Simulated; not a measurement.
# Molecular dynamics of Cs2NaAlH6

The input (input.yaml):

```yaml
accuracy: low
crystal:
  lattice:
    - [9.037284, 4.518642, 4.518642]
    - [4.518642, 9.037284, 4.518642]
    - [4.518642, 4.518642, 9.037284]
  atoms:
    - { symbol: Cs, position: [0.10938977, 0.13303922, 0.13518754] }
    - { symbol: Cs, position: [0.39332073, 0.37576523, 0.35569289] }
    - { symbol: Na, position: [0.22641043, 0.25310505, 0.2290959] }
    - { symbol: Al, position: [0.02116212, -0.01732387, -0.01674289] }
    - { symbol: H, position: [0.76554931, 0.01618813, 0.09156687] }
    - { symbol: H, position: [0.39990799, 0.81914773, 0.38363087] }
    - { symbol: H, position: [0.09575396, 0.74221262, 0.00573022] }
    - { symbol: H, position: [0.13695558, 0.13518254, 0.626359] }
    - { symbol: H, position: [0.44458024, 0.37991328, 0.78693] }
    - { symbol: H, position: [0.89518012, 0.36078559, 0.31283332] }
    - { symbol: Cs, position: [0.61948207, 0.60952737, 0.65626452] }
    - { symbol: Cs, position: [0.87374902, 0.89863858, 0.85540636] }
    - { symbol: Na, position: [0.79425367, 0.73517327, 0.7695436] }
    - { symbol: Al, position: [0.48957354, 0.51092016, 0.50397875] }
    - { symbol: H, position: [0.12745358, 0.63582837, 0.65287238] }
    - { symbol: H, position: [0.91269391, 0.28907256, 0.87235491] }
    - { symbol: H, position: [0.59484219, 0.19057179, 0.62453072] }
    - { symbol: H, position: [0.57192116, 0.61351379, 0.23201111] }
    - { symbol: H, position: [0.94142195, 0.91129017, 0.29252693] }
    - { symbol: H, position: [0.31605751, 0.80684591, 0.95242633] }
basis:
  ecutwfc: 420.0
kpoints:
  mp_grid: { grid: [3, 3, 3] }
hamiltonian:
  xc: pbe
scf:
  occupations: { method: fermi_dirac, width: 0.11 }
  lower_state_search: "off"
md:
  timestep: 0.75
  n_steps: 129
  ensemble: nvt_langevin
  temperature: 1040.0
  initial_velocities: maxwell_boltzmann
  seed: 515910
  friction: 0.02
  temperature_schedule:
    - { n_steps: 97, end_temperature: 300.0 }
    - { n_steps: 32, end_temperature: 300.0 }
```

Command:

```bash
$ dft run input.yaml --threads 2 --pin off --max-ram 5120MiB --backend cpu --events-out ev --progress --plain --runs-dir out
```

It goes on from the last frame of an earlier run, with new velocities.

Output, in part (step lines):

```
md step     0: t =     0.00 fs  T =   988.0 K (target 1040.0 K)  F+E_penalty+E_count = -26923.40403439 eV  E_kin = 2.554178 eV  (7 SCF iters)
md step     1: t =     0.75 fs  T =   998.0 K (target 1036.2 K)  F+E_penalty+E_count = -26923.42095183 eV  E_kin = 2.580053 eV  (7 SCF iters)
md step     2: t =     1.50 fs  T =  1070.9 K (target 1028.6 K)  F+E_penalty+E_count = -26923.42677656 eV  E_kin = 2.768579 eV  (7 SCF iters)
md step     3: t =     2.25 fs  T =  1096.8 K (target 1020.9 K)  F+E_penalty+E_count = -26923.41610536 eV  E_kin = 2.835570 eV  (7 SCF iters)
md step     4: t =     3.00 fs  T =  1005.0 K (target 1013.3 K)  F+E_penalty+E_count = -26923.39299470 eV  E_kin = 2.598218 eV  (7 SCF iters)
md step     5: t =     3.75 fs  T =  1037.1 K (target 1005.7 K)  F+E_penalty+E_count = -26923.37524861 eV  E_kin = 2.681173 eV  (5 SCF iters)
md step     6: t =     4.50 fs  T =  1022.0 K (target 998.0 K)  F+E_penalty+E_count = -26923.36261637 eV  E_kin = 2.642178 eV  (5 SCF iters)
md step     7: t =     5.25 fs  T =  1006.6 K (target 990.4 K)  F+E_penalty+E_count = -26923.35494820 eV  E_kin = 2.602194 eV  (5 SCF iters)
[... lines left out ...]
md step   128: t =    96.00 fs  T =   454.6 K (target 300.0 K)  F+E_penalty+E_count = -26923.95842485 eV  E_kin = 1.175255 eV  (5 SCF iters)
md step   129: t =    96.75 fs  T =   482.0 K (target 300.0 K)  F+E_penalty+E_count = -26924.00997956 eV  E_kin = 1.246167 eV  (6 SCF iters)
```

The steps, from the saved trajectory:

| time (fs) | T (K) | potential energy less start (eV) |
| --- | --- | --- |
| 0.0 | 988 | 0.000 |
| 3.0 | 1005 | 0.011 |
| 6.0 | 974 | 0.055 |
| 9.0 | 1035 | -0.025 |
| 12.0 | 1080 | -0.271 |
| 15.0 | 1010 | -0.407 |
| 18.0 | 846 | 0.013 |
| 21.0 | 824 | 0.501 |
| 24.0 | 953 | 0.199 |
| 27.0 | 1083 | 0.035 |
| 30.0 | 1055 | 0.096 |
| 33.0 | 1012 | 0.262 |
| 36.0 | 941 | 0.342 |
| 39.0 | 951 | 0.299 |
| 42.0 | 1013 | 0.040 |
| 45.0 | 1002 | -0.183 |
| 48.0 | 1174 | -0.341 |
| 51.0 | 952 | -0.461 |
| 54.0 | 948 | -0.495 |
| 57.0 | 895 | -0.518 |
| 60.0 | 908 | -0.531 |
| 63.0 | 756 | -0.383 |
| 66.0 | 684 | -0.304 |
| 69.0 | 635 | -0.289 |
| 72.0 | 617 | -0.307 |
| 75.0 | 594 | -0.302 |
| 78.0 | 702 | -0.668 |
| 81.0 | 784 | -1.084 |
| 84.0 | 786 | -0.982 |
| 87.0 | 536 | -0.632 |
| 90.0 | 405 | -0.403 |
| 93.0 | 369 | -0.391 |
| 96.0 | 455 | -0.554 |

The run went to its last step. The schedule's set-point averaged 362 K over the second half and the system 704 K, so it lags behind the ramp. A run of 0.097 ps of so small a system gives no equilibrium averages. Limits of this set-up: low accuracy level.

Mean squared displacements from the first frame to the last, about the centre of mass: Cs 0.02 Å², Na 0.46 Å², Al 0.12 Å², H 0.25 Å².

Last frame:

```xyz
20
Lattice="9.0373 4.5186 4.5186 4.5186 9.0373 4.5186 4.5186 4.5186 9.0373" Properties=species:S:1:pos:R:3
Cs 2.162 2.178 2.382
Cs 6.860 6.734 6.524
Na 4.527 4.614 4.559
Al 0.321 0.006 0.172
H 7.591 4.643 4.675
H 9.147 10.736 8.878
H 4.657 7.443 4.438
H 5.075 4.762 6.714
H 9.553 8.829 10.809
H 11.135 8.849 9.024
Cs 11.407 11.224 11.494
Cs 15.926 15.678 15.736
Na 13.618 13.407 13.212
Al 9.221 9.080 9.142
H 7.455 8.870 9.314
H 13.901 10.698 13.245
H 9.242 7.073 8.725
H 9.409 8.780 7.457
H 14.117 13.563 10.960
H 11.204 13.275 13.575
```

Run time: 13 min on 2 threads of Arm Neoverse V2, with other jobs on the host, peak memory 0.88 GiB.
